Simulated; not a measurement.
# K: stiffness from strained cells

Aim: the elastic tensor from the stress of slightly strained cells, and the moduli that follow. Runs: cell and atoms relaxed (PAW); reference run (PAW and LAPW).

This is K in the fcc structure; at room conditions it is bcc.

Program: an electronic-structure code. Level of theory: DFT r²SCAN, frozen-core PAW and all-electron LAPW, scalar-relativistic unless said. These are calculated values, not measurements.

1 further run of the same task is left out (it didn't finish).

**1. Starting point**

The structure is cubic, space group Fm-3m (No. 225). Conventional cell: a = 5.048 Å, b = 5.048 Å, c = 5.048 Å, α = 90.00°, β = 90.00°, γ = 90.00°. Around K (site symmetry m-3m) lie 12 K at 3.57 Å.

As a file:

```cif
data_structure
_symmetry_space_group_name_H-M 'P 1'
_symmetry_Int_Tables_number 1
_cell_length_a 3.5695
_cell_length_b 3.5695
_cell_length_c 3.5695
_cell_angle_alpha 60.000
_cell_angle_beta 60.000
_cell_angle_gamma 60.000
_cell_volume 32.16
loop_
_atom_site_label
_atom_site_type_symbol
_atom_site_fract_x
_atom_site_fract_y
_atom_site_fract_z
_atom_site_occupancy
K1 K 0.00000 0.00000 0.00000 1
```

Cartesian axes are those of the input's lattice vectors. The structure goes back to a database entry.

**2. Cell and atoms relaxed, PAW**

input.yaml

```yaml
crystal:
  lattice:
    - [0.0, 2.524, 2.524]
    - [2.524, 0.0, 2.524]
    - [2.524, 2.524, 0.0]
  atoms:
    - { symbol: K, position: [0.0, 0.0, 0.0] }
kpoints:
  mp_grid: { grid: [18, 18, 18] }
scf:
  occupations: { method: fermi_dirac, width: 0.08 }
hamiltonian:
  xc: r2scan
  pseudopotentials: { kind: paw }
relax:
  f_tol: 0.002
  max_steps: 80
  cell: {}
output:
  forces: true
  stress: true
```

Command:

```bash
$ dft run input.yaml --threads 1 --pin off --max-ram 2560MiB --backend cpu --events-out ev --progress --plain --runs-dir out
```

Standard output, cut to the lines that bear on the results:

```text
[...]
Pseudopotentials: kind: paw
Pseudopotential: K, paw, valence charge 9, recommended cutoff 500 eV (meta_gga), K.paw
Functional definition: r2SCAN
[...]
Crystal: 1 atoms, lattice volume = 32.159 Å³
Basis set: ecut = 500 eV, 869 PW (Γ), exchange–correlation on 108×108×108 points (64 copies of the dense FFT grid, shifted against one another)
Bands: 9, of which v1, the nominal top of the filled ones, is band 5 counted from 1 (4 counted from 0)
Symmetry: 48 space group operations
Space group: Fm-3m (ITA 225), of the structure as read, at distance tolerance 3.2e-5 Å
k-points: 195 of 5832
[...]
SCF iter   1: F=—  HF=-1541.478284 eV  |F-HF|=—  |Δ(HF+E_count)|=         —  Δρ=3.35e-3  dr2=1.74e-3  dr2_τ=1.02e-3  ethr=1.77e-3  ⟨swp⟩=5.5  Hψ=13506  notcnv=0
[...]
relax step   1: F+E_penalty+E_count = -1541.49388767 eV  Δ(F+E_penalty+E_count) = +0.000e0 eV  max|allowed force component| = 0.000e0 eV/Å  Δτ_max = 0.0000 Å  P = +13.276 GPa  Ω = 32.159 Å³  (6 SCF iters, dr2 threshold 1.00e-7 eV, accepted)
[...]
relax step   5: F+E_penalty+E_count = -1542.37227548 eV  Δ(F+E_penalty+E_count) = -1.150e-1 eV  max|allowed force component| = 0.000e0 eV/Å  Δτ_max = 0.0000 Å  P = +2.059 GPa  Ω = 55.051 Å³  energy of the carried Pulay correction = -1.660e-3 eV  (8 SCF iters, dr2 threshold 1.00e-7 eV, accepted)
[...]
relax step   6: F+E_penalty+E_count = -1542.43608752 eV  Δ(F+E_penalty+E_count) = -6.381e-2 eV  max|allowed force component| = 0.000e0 eV/Å  Δτ_max = 0.0000 Å  P = +0.942 GPa  Ω = 62.059 Å³  energy of the carried Pulay correction = -2.012e-3 eV  (8 SCF iters, dr2 threshold 1.00e-7 eV, accepted)
[...]
```

**3. The output, continued: cell and atoms relaxed by PAW**

Output, continued:

```text
SCF iter   1: F=—  HF=-1542.264631 eV  |F-HF|=—  |Δ(HF+E_count)|=         —  Δρ=1.95e-3  dr2=2.89e-3  dr2_τ=6.56e-2  ethr=3.25e-5  ⟨swp⟩=1.0  Hψ=15128  notcnv=0
preconditioner: auto → Kerker (q_TF=auto, 1.939 Å⁻¹)  [metal: Δε(μ)=0.025 eV  Ē_g=4.453 eV  σ=0.080 eV  W_gap=0.08  n_scr=14 (ndim 8)  ℏωp=4.4 eV  f_vac=0.000  D(μ)=0.72/eV (n_scr^D=0)]
SCF iter   2: F=—  HF=-1542.458238 eV  |F-HF|=—  |Δ(HF+E_count)|=   1.94e-1  Δρ=8.44e-4  dr2=3.56e-4  dr2_τ=2.56e-4  ethr=3.22e-5  ⟨swp⟩=2.2  Hψ=3551  notcnv=0
SCF iter   3: F=—  HF=-1542.458277 eV  |F-HF|=—  |Δ(HF+E_count)|=   3.92e-5  Δρ=5.07e-4  dr2=1.52e-4  dr2_τ=1.43e-5  ethr=3.96e-6  ⟨swp⟩=1.6  Hψ=1895  notcnv=0
SCF iter   4: F=—  HF=-1542.458278 eV  |F-HF|=—  |Δ(HF+E_count)|=   1.13e-6  Δρ=1.56e-4  dr2=2.24e-5  dr2_τ=1.58e-6  ethr=1.69e-6  ⟨swp⟩=2.0  Hψ=2476  notcnv=0
SCF iter   5: F=—  HF=-1542.458281 eV  |F-HF|=—  |Δ(HF+E_count)|=   3.06e-6  Δρ=9.67e-5  dr2=5.82e-6  dr2_τ=8.82e-7  ethr=2.49e-7  ⟨swp⟩=2.6  Hψ=2467  notcnv=0
SCF iter   6: F=—  HF=-1542.458279 eV  |F-HF|=—  |Δ(HF+E_count)|=   2.13e-6  Δρ=4.56e-5  dr2=1.38e-6  dr2_τ=1.71e-7  ethr=6.46e-8  ⟨swp⟩=2.0  Hψ=2570  notcnv=0
SCF iter   7: F=—  HF=-1542.458279 eV  |F-HF|=—  |Δ(HF+E_count)|=   2.07e-7  Δρ=2.19e-5  dr2=3.26e-7  dr2_τ=4.16e-8  ethr=1.54e-8  ⟨swp⟩=2.0  Hψ=2526  notcnv=0
SCF iter   8: F=—  HF=-1542.458279 eV  |F-HF|=—  |Δ(HF+E_count)|=   4.03e-8  Δρ=1.24e-5  dr2=1.06e-7  dr2_τ=1.36e-8  ethr=1.11e-9  ⟨swp⟩=3.3  Hψ=4412  notcnv=0
SCF iter   9: F=-1542.458279 eV  HF=-1542.458279 eV  |F-HF|=7.21e-9  |Δ(HF+E_count)|=   1.70e-8  Δρ=4.56e-6  dr2=1.43e-8  dr2_τ=1.80e-9  ethr=1.11e-9  ⟨swp⟩=3.3  Hψ=4404  notcnv=0
SCF 7 converged in 9 iterations: F = -1542.458279 eV  dr2 = 1.43e-8
relax step   7: F+E_penalty+E_count = -1542.45827890 eV  Δ(F+E_penalty+E_count) = -2.219e-2 eV  max|allowed force component| = 0.000e0 eV/Å  Δτ_max = 0.0000 Å  P = +0.021 GPa  Ω = 69.841 Å³  energy of the carried Pulay correction = -2.349e-3 eV  (9 SCF iters, dr2 threshold 1.00e-7 eV, accepted)
Basis set: ecut = 500 eV, 1807 PW (Γ), exchange–correlation on 144×144×144 points (64 copies of the dense FFT grid, shifted against one another)
Initial wavefunctions: pseudopotential atomic-orbital guess (no wavefunctions were taken with the density)
iter 1 solved again at ethr=1.01e-6 eV; its pass at ethr=3.10e-3 eV (dr2=9.10e-5 eV) is discarded
SCF iter   1: F=—  HF=-1542.477491 eV  |F-HF|=—  |Δ(HF+E_count)|=         —  Δρ=1.15e-3  dr2=1.28e-4  dr2_τ=3.59e-4  ethr=1.01e-6  ⟨swp⟩=2.2  Hψ=17632  notcnv=0
preconditioner: auto → Kerker (q_TF=auto, 1.939 Å⁻¹)  [metal: Δε(μ)=0.027 eV  Ē_g=4.495 eV  σ=0.080 eV  W_gap=0.08  n_scr=14 (ndim 8)  ℏωp=4.4 eV  f_vac=0.000  D(μ)=0.71/eV (n_scr^D=0)]
SCF iter   2: F=—  HF=-1542.477925 eV  |F-HF|=—  |Δ(HF+E_count)|=   4.34e-4  Δρ=5.94e-4  dr2=3.00e-5  dr2_τ=5.24e-5  ethr=1.01e-6  ⟨swp⟩=2.0  Hψ=2654  notcnv=0
SCF iter   3: F=—  HF=-1542.478015 eV  |F-HF|=—  |Δ(HF+E_count)|=   8.96e-5  Δρ=4.64e-5  dr2=3.18e-7  dr2_τ=4.12e-7  ethr=3.34e-7  ⟨swp⟩=2.0  Hψ=2647  notcnv=0
SCF iter   4: F=—  HF=-1542.478017 eV  |F-HF|=—  |Δ(HF+E_count)|=   2.12e-6  Δρ=2.31e-6  dr2=3.13e-9  dr2_τ=2.65e-9  ethr=3.54e-9  ⟨swp⟩=2.0  Hψ=2700  notcnv=0
SCF iter   5: F=—  HF=-1542.478017 eV  |F-HF|=—  |Δ(HF+E_count)|=   1.64e-8  Δρ=7.97e-7  dr2=9.61e-10  dr2_τ=3.80e-11  ethr=3.48e-11  ⟨swp⟩=2.0  Hψ=2700  notcnv=0
SCF iter   6: F=—  HF=-1542.478017 eV  |F-HF|=—  |Δ(HF+E_count)|=  9.39e-10  Δρ=2.89e-7  dr2=1.43e-10  dr2_τ=4.58e-12  ethr=1.07e-11  ⟨swp⟩=2.0  Hψ=2485  notcnv=0
SCF iter   7: F=-1542.478017 eV  HF=-1542.478017 eV  |F-HF|=2.50e-12  |Δ(HF+E_count)|=  2.34e-11  Δρ=7.50e-8  dr2=2.02e-12  dr2_τ=1.16e-12  ethr=1.00e-12  ⟨swp⟩=4.0  Hψ=7462  notcnv=0
SCF 8 converged in 7 iterations: F = -1542.478017 eV  dr2 = 2.02e-12
relax step   8: F+E_penalty+E_count = -1542.47801692 eV  Δ(F+E_penalty+E_count) = -1.974e-2 eV  max|allowed force component| = 0.000e0 eV/Å  Δτ_max = 0.0000 Å  P = +0.393 GPa  Ω = 69.841 Å³  stress off target by 3.93e-1 GPa  SCF on the basis re-selected at this cell (its energy is not comparable with the rows above)  (7 SCF iters)
basis re-selected at this cell: Δ(F+E_penalty+E_count) = -1.974e-2 eV, ΔP = +0.372 GPa vs the last step (what re-selecting the basis moved, of the pressure what is left beyond the Pulay correction that the steps carried, after the strain that the cell walked since its last selection, with what the two solves' SCF thresholds leave and, on support functions, any second-order correction that the steps lacked; it is no measure of the basis error at this ecutwfc). The dense FFT grid was sized anew with the basis: this SCF ran on 36×36×36 points, the steps before it on 27×27×27, so part of this shift can come from that change (see relax.cell in the input reference). This SCF's stress stands 3.93e-1 GPa from its target on what of the cell is left free (relax.cell.stress_tol is 5.00e-2 GPa) and its largest allowed force component is 0.00e0 eV/Å (relax.f_tol is 2.00e-3 eV/Å): not within both, so this SCF does not close the relaxation
Crystal: 1 atoms, lattice volume = 73.649 Å³
Basis set: ecut = 500 eV, 1893 PW (Γ), exchange–correlation on 144×144×144 points (64 copies of the dense FFT grid, shifted against one another)
iter 1 solved again at ethr=5.27e-6 eV; its pass at ethr=3.10e-3 eV (dr2=4.74e-4 eV) is discarded
SCF iter   1: F=—  HF=-1542.441315 eV  |F-HF|=—  |Δ(HF+E_count)|=         —  Δρ=7.34e-4  dr2=5.16e-4  dr2_τ=1.29e-2  ethr=5.27e-6  ⟨swp⟩=2.0  Hψ=15116  notcnv=0
preconditioner: auto → Kerker (q_TF=auto, 1.922 Å⁻¹)  [metal: Δε(μ)=0.030 eV  Ē_g=4.401 eV  σ=0.080 eV  W_gap=0.09  n_scr=14 (ndim 8)  ℏωp=4.3 eV  f_vac=0.000  D(μ)=0.73/eV (n_scr^D=0)]
SCF iter   2: F=—  HF=-1542.484321 eV  |F-HF|=—  |Δ(HF+E_count)|=   4.30e-2  Δρ=2.78e-4  dr2=4.22e-5  dr2_τ=3.83e-5  ethr=5.27e-6  ⟨swp⟩=2.3  Hψ=3567  notcnv=0
SCF iter   3: F=—  HF=-1542.484355 eV  |F-HF|=—  |Δ(HF+E_count)|=   3.39e-5  Δρ=1.72e-4  dr2=1.81e-5  dr2_τ=2.08e-6  ethr=4.69e-7  ⟨swp⟩=2.6  Hψ=2700  notcnv=0
SCF iter   4: F=—  HF=-1542.484357 eV  |F-HF|=—  |Δ(HF+E_count)|=   2.48e-6  Δρ=4.50e-5  dr2=2.23e-6  dr2_τ=1.06e-7  ethr=2.01e-7  ⟨swp⟩=2.0  Hψ=2470  notcnv=0
SCF iter   5: F=—  HF=-1542.484359 eV  |F-HF|=—  |Δ(HF+E_count)|=   1.14e-6  Δρ=3.97e-5  dr2=1.10e-6  dr2_τ=2.12e-7  ethr=2.48e-8  ⟨swp⟩=2.6  Hψ=2503  notcnv=0
SCF iter   6: F=—  HF=-1542.484358 eV  |F-HF|=—  |Δ(HF+E_count)|=   4.10e-7  Δρ=1.96e-5  dr2=3.00e-7  dr2_τ=3.35e-8  ethr=1.22e-8  ⟨swp⟩=2.0  Hψ=2443  notcnv=0
SCF iter   7: F=-1542.484358 eV  HF=-1542.484358 eV  |F-HF|=2.00e-8  |Δ(HF+E_count)|=   1.64e-9  Δρ=9.57e-6  dr2=7.45e-8  dr2_τ=7.87e-9  ethr=1.11e-9  ⟨swp⟩=3.6  Hψ=4462  notcnv=0
SCF 9 converged in 7 iterations: F = -1542.484358 eV  dr2 = 7.45e-8
relax step   9: F+E_penalty+E_count = -1542.48435821 eV  Δ(F+E_penalty+E_count) = -6.341e-3 eV  max|allowed force component| = 0.000e0 eV/Å  Δτ_max = 0.0000 Å  P = +0.161 GPa  Ω = 73.649 Å³  energy of the carried Pulay correction = -1.255e-4 eV  (7 SCF iters, dr2 threshold 1.00e-7 eV, accepted)
Crystal: 1 atoms, lattice volume = 77.140 Å³
Basis set: ecut = 500 eV, 1917 PW (Γ), exchange–correlation on 144×144×144 points (64 copies of the dense FFT grid, shifted against one another)
iter 1 solved again at ethr=3.91e-6 eV; its pass at ethr=3.10e-3 eV (dr2=3.52e-4 eV) is discarded
SCF iter   1: F=—  HF=-1542.452726 eV  |F-HF|=—  |Δ(HF+E_count)|=         —  Δρ=6.18e-4  dr2=3.80e-4  dr2_τ=9.80e-3  ethr=3.91e-6  ⟨swp⟩=2.0  Hψ=15211  notcnv=0
preconditioner: auto → Kerker (q_TF=auto, 1.907 Å⁻¹)  [metal: Δε(μ)=0.033 eV  Ē_g=4.326 eV  σ=0.080 eV  W_gap=0.10  n_scr=14 (ndim 8)  ℏωp=4.2 eV  f_vac=0.000  D(μ)=0.74/eV (n_scr^D=0)]
SCF iter   2: F=—  HF=-1542.485763 eV  |F-HF|=—  |Δ(HF+E_count)|=   3.30e-2  Δρ=2.23e-4  dr2=2.83e-5  dr2_τ=2.74e-5  ethr=3.91e-6  ⟨swp⟩=2.3  Hψ=3574  notcnv=0
SCF iter   3: F=—  HF=-1542.485792 eV  |F-HF|=—  |Δ(HF+E_count)|=   2.93e-5  Δρ=1.38e-4  dr2=1.18e-5  dr2_τ=1.40e-6  ethr=3.14e-7  ⟨swp⟩=2.6  Hψ=2700  notcnv=0
SCF iter   4: F=—  HF=-1542.485794 eV  |F-HF|=—  |Δ(HF+E_count)|=   1.87e-6  Δρ=3.23e-5  dr2=1.32e-6  dr2_τ=5.44e-8  ethr=1.31e-7  ⟨swp⟩=2.0  Hψ=2471  notcnv=0
SCF iter   5: F=—  HF=-1542.485795 eV  |F-HF|=—  |Δ(HF+E_count)|=   7.76e-7  Δρ=3.16e-5  dr2=7.40e-7  dr2_τ=1.42e-7  ethr=1.46e-8  ⟨swp⟩=2.6  Hψ=2505  notcnv=0
SCF iter   6: F=—  HF=-1542.485795 eV  |F-HF|=—  |Δ(HF+E_count)|=   3.04e-7  Δρ=1.57e-5  dr2=2.07e-7  dr2_τ=2.24e-8  ethr=8.23e-9  ⟨swp⟩=2.0  Hψ=2445  notcnv=0
SCF iter   7: F=-1542.485795 eV  HF=-1542.485795 eV  |F-HF|=1.30e-8  |Δ(HF+E_count)|=   1.43e-9  Δρ=7.76e-6  dr2=5.29e-8  dr2_τ=5.38e-9  ethr=7.16e-10  ⟨swp⟩=3.6  Hψ=4671  notcnv=0
SCF 10 converged in 7 iterations: F = -1542.485795 eV  dr2 = 5.29e-8
relax step  10: F+E_penalty+E_count = -1542.48579467 eV  Δ(F+E_penalty+E_count) = -1.436e-3 eV  max|allowed force component| = 0.000e0 eV/Å  Δτ_max = 0.0000 Å  P = -0.009 GPa  Ω = 77.140 Å³  energy of the carried Pulay correction = -2.720e-4 eV  (7 SCF iters, dr2 threshold 6.45e-8 eV, accepted)
iter 1 solved again at ethr=5.53e-8 eV; its pass at ethr=3.10e-3 eV (dr2=4.98e-6 eV) is discarded
SCF iter   1: F=—  HF=-1542.486033 eV  |F-HF|=—  |Δ(HF+E_count)|=         —  Δρ=8.32e-5  dr2=5.71e-7  dr2_τ=2.61e-6  ethr=5.53e-8  ⟨swp⟩=3.1  Hψ=18816  notcnv=0
preconditioner: auto → Kerker (q_TF=auto, 1.907 Å⁻¹)  [metal: Δε(μ)=0.033 eV  Ē_g=4.336 eV  σ=0.080 eV  W_gap=0.10  n_scr=14 (ndim 8)  ℏωp=4.2 eV  f_vac=0.000  D(μ)=0.74/eV (n_scr^D=0)]
SCF iter   2: F=—  HF=-1542.486034 eV  |F-HF|=—  |Δ(HF+E_count)|=   5.43e-7  Δρ=4.40e-5  dr2=1.76e-7  dr2_τ=1.46e-7  ethr=6.34e-9  ⟨swp⟩=2.0  Hψ=2471  notcnv=0
SCF iter   3: F=—  HF=-1542.486034 eV  |F-HF|=—  |Δ(HF+E_count)|=   3.40e-7  Δρ=1.85e-6  dr2=2.03e-9  dr2_τ=1.34e-9  ethr=1.96e-9  ⟨swp⟩=2.0  Hψ=2661  notcnv=0
SCF iter   4: F=—  HF=-1542.486034 eV  |F-HF|=—  |Δ(HF+E_count)|=   1.03e-8  Δρ=8.01e-7  dr2=5.13e-10  dr2_τ=5.02e-11  ethr=2.25e-11  ⟨swp⟩=2.0  Hψ=2700  notcnv=0
SCF iter   5: F=—  HF=-1542.486034 eV  |F-HF|=—  |Δ(HF+E_count)|=  4.32e-10  Δρ=1.58e-7  dr2=3.54e-11  dr2_τ=3.25e-12  ethr=5.70e-12  ⟨swp⟩=2.0  Hψ=2503  notcnv=0
SCF iter   6: F=-1542.486034 eV  HF=-1542.486034 eV  |F-HF|=1.82e-12  |Δ(HF+E_count)|=  4.09e-11  Δρ=4.92e-8  dr2=1.73e-12  dr2_τ=1.07e-13  ethr=1.00e-12  ⟨swp⟩=5.0  Hψ=6040  notcnv=0
SCF 11 converged in 6 iterations: F = -1542.486034 eV  dr2 = 1.73e-12
relax step  11: F+E_penalty+E_count = -1542.48603393 eV  Δ(F+E_penalty+E_count) = -2.393e-4 eV  max|allowed force component| = 0.000e0 eV/Å  Δτ_max = 0.0000 Å  P = -0.011 GPa  Ω = 77.140 Å³  stress off target by 1.07e-2 GPa  SCF on the basis re-selected at this cell (its energy is not comparable with the rows above)  (6 SCF iters)
basis re-selected at this cell: Δ(F+E_penalty+E_count) = -2.393e-4 eV, ΔP = -0.002 GPa vs the last step (what re-selecting the basis moved, of the pressure what is left beyond the Pulay correction that the steps carried, after the strain that the cell walked since its last selection, with what the two solves' SCF thresholds leave and, on support functions, any second-order correction that the steps lacked; it is no measure of the basis error at this ecutwfc). This SCF's stress stands 1.07e-2 GPa from its target on what of the cell is left free (relax.cell.stress_tol is 5.00e-2 GPa) and its largest allowed force component is 0.00e0 eV/Å (relax.f_tol is 2.00e-3 eV/Å): within both
SCF converged after 6 iterations
Free energy (F): -1542.486034 eV
Harris-Foulkes:  -1542.486034 eV  (|F-HF|=1.82e-12)
Internal energy: -1542.470407 eV  (E = F + TS)
E sigma→0 (E₀):  -1542.478220 eV
Entropy (-TS):   -0.015627 eV (-15.627 meV/atom)
Fermi energy:    1.628720 eV
--- Per-component energies (eV) ---
  E_band       = -151.302748
  E_kinetic    = 252.149448
  E_local      = -764.560774  (includes V_loc(G=0)·N_el)
  E_nonlocal   = 12.756386
  E_hartree    = 273.160486
  E_xc         = -132.199712
  E_vxc        = -183.992018  (∫ρ·V_xc dr)
  E_paw        = -787.891595  (= ΣΔE_a)
  E_vpaw       = -25.164795  (= ΣTr[D̂ρ^β])
  E_aug_tail   = -0.000002  (compensation charges beyond the density's cutoff)
  E_vtau       = 11.188045  (kinetic-family band-sum trace: ∫τ·v_τ [+ j·A + Jᵃ·Aᵃ] dr)
  E_ewald      = -395.688459
  E_core_change = -0.196185  (= ΣΔE_core)
  E_smearing   = -0.015627  (= −TS)
  E_closure    = -0.000000  (closes the sum)
  Σ components = -1542.486034   (vs F -1542.486034, Δ=0.00e0)
--- Forces (eV/Å), atoms counted from 1 ---
  atom   1  K     -0.00000000    -0.00000000     0.00000000
  max |Σ_I F_I| component: 1.85e-32 eV/Å
--- Stress (GPa, compression-positive) ---
       -0.010674       0.000000       0.000000
        0.000000      -0.010674      -0.000000
        0.000000      -0.000000      -0.010674
  P = ⅓ Tr σ = -0.0107 GPa (-0.107 kbar)
--- Relaxed structure (9 steps of the walk, 9 accepted, 2 SCFs on fresh bases) ---
  F+E_penalty+E_count = -1542.48603393 eV   max|allowed force component| = 0.000e0 eV/Å   (the final SCF, on the basis selected at the relaxed cell)
  cell:  # Å, volume = 77.1399 Å³
    - [8.423287023908012e-34, 3.3787006847179617, 3.3787006847179617]
    - [3.3787006847179617, 8.678054173250398e-35, 3.3787006847179617]
    - [3.3787006847179617, 3.3787006847179617, 2.985569550524759e-34]
  atoms:
    - { symbol: K, position: [0.0, 0.0, 0.0] }
```

Wall time 1.9 min (1 thread of Arm Neoverse V1, shared host); peak memory 0.71 GiB.

The steps of the relaxation:

```csv
step,energy from step 1 (eV/cell),largest force component (eV/Å),pressure (GPa),volume (Å³)
1,0.0000,0.0000,13.28,32.16
2,-0.3413,0.0000,9.11,37.09
3,-0.5907,0.0000,5.89,42.51
4,-0.7634,0.0000,3.65,48.43
5,-0.8784,0.0000,2.06,55.05
6,-0.9422,0.0000,0.94,62.06
7,-0.9644,0.0000,0.02,69.84
8,-0.9841,0.0000,0.39,69.84
9,-0.9905,0.0000,0.16,73.65
10,-0.9919,0.0000,-0.01,77.14
11,-0.9921,0.0000,-0.01,77.14
```

Step 1 is the start. Steps 8, 11 repeat the geometry before on a plane-wave basis chosen anew for that cell, so the energy can jump there without any move; the table keeps such jumps.

| input's cell | before | after | change |
| --- | --- | --- | --- |
| a (Å) | 3.569 | 4.778 | +33.9 % |
| b (Å) | 3.569 | 4.778 | +33.9 % |
| c (Å) | 3.569 | 4.778 | +33.9 % |
| volume (Å³/atom) | 32.16 | 77.14 | +139.9 % |

**4. Reference run, PAW**

input.yaml

```yaml
crystal:
  lattice:
    - [0.0, 3.37870068472, 3.37870068472]
    - [3.37870068472, 0.0, 3.37870068472]
    - [3.37870068472, 3.37870068472, 0.0]
  atoms:
    - { symbol: K, position: [0.0, 0.0, 0.0] }
kpoints:
  mp_grid: { grid: [18, 18, 18] }
scf:
  occupations: { method: fermi_dirac, width: 0.08 }
hamiltonian:
  xc: r2scan
  pseudopotentials: { kind: paw }
elastic:
  mode: relaxed_ion
  stencil: two_point
  amplitude: 0.008
```

Command:

```bash
$ dft run input.yaml --threads 1 --pin off --max-ram 2560MiB --backend cpu --events-out ev --progress --plain --runs-dir out
```

Standard output, cut to the lines that bear on the results:

```text
[...]
[... 3 set-up lines as earlier in the session ...]
[...]
Crystal: 1 atoms, lattice volume = 77.140 Å³
Basis set: ecut = 500 eV, 1917 PW (Γ), exchange–correlation on 144×144×144 points (64 copies of the dense FFT grid, shifted against one another)
Bands: 9, of which v1, the nominal top of the filled ones, is band 5 counted from 1 (4 counted from 0)
[... 1 set-up line as earlier in the session ...]
Space group: Fm-3m (ITA 225), of the structure as read, at distance tolerance 4.3e-5 Å
k-points: 195 of 5832
[...]
SCF iter   1: F=—  HF=-1542.485919 eV  |F-HF|=—  |Δ(HF+E_count)|=         —  Δρ=2.19e-3  dr2=1.42e-3  dr2_τ=1.31e-4  ethr=1.77e-3  ⟨swp⟩=5.1  Hψ=13065  notcnv=0
[...]
  moduli (Voigt/Reuss/Hill, GPa): K = 3.38/3.38/3.38   G = 1.68/0.61/1.15   E = 3.09   ν = 0.348
  mechanically stable: yes (min eigenvalue of sym C = 0.56 GPa)
  strain η (Voigt 11):  stress-route row diagonal C_11 = 3.76 GPa, energy-path curvature d²(F+E_count+ΔE)/dδ²/Ω₀ = 3.76 GPa
         δ    σ_11 (GPa)             F (eV)   n_scf  n_hpsi   n_pw
    -8.000e-3      -0.0196       -1542.4860168      11  116374   1964   relax 0 steps, max|allowed force component| 0.00e0 eV/Å
     8.000e-3       0.0405       -1542.4859350       8   96714   2000   relax 0 steps, max|allowed force component| 0.00e0 eV/Å
  strain η (Voigt 23):  stress-route row diagonal C_44 = 2.62 GPa, energy-path curvature d²(F+E_count+ΔE)/dδ²/Ω₀ = 2.61 GPa
         δ    σ_23 (GPa)             F (eV)   n_scf  n_hpsi   n_pw
    -8.000e-3      -0.0209       -1542.4859936      10  196363   1978   relax 0 steps, max|allowed force component| 0.00e0 eV/Å
     8.000e-3       0.0209       -1542.4859936       6  157785   1978   relax 0 steps, max|allowed force component| 0.00e0 eV/Å
```

Run time: 5.1 min. Hardware: 1 thread of Arm Neoverse V1, shared host; peak memory 1.2 GiB.

C in GPa (Voigt order xx, yy, zz, yz, xz, xy):

```
3.8 3.2 3.2 0.0 0.0 0.0
3.2 3.8 3.2 0.0 0.0 0.0
3.2 3.2 3.8 0.0 0.0 0.0
0.0 0.0 0.0 2.6 0.0 0.0
0.0 0.0 0.0 0.0 2.6 0.0
0.0 0.0 0.0 0.0 0.0 2.6
```

(Part 1 of 2 ends here.)
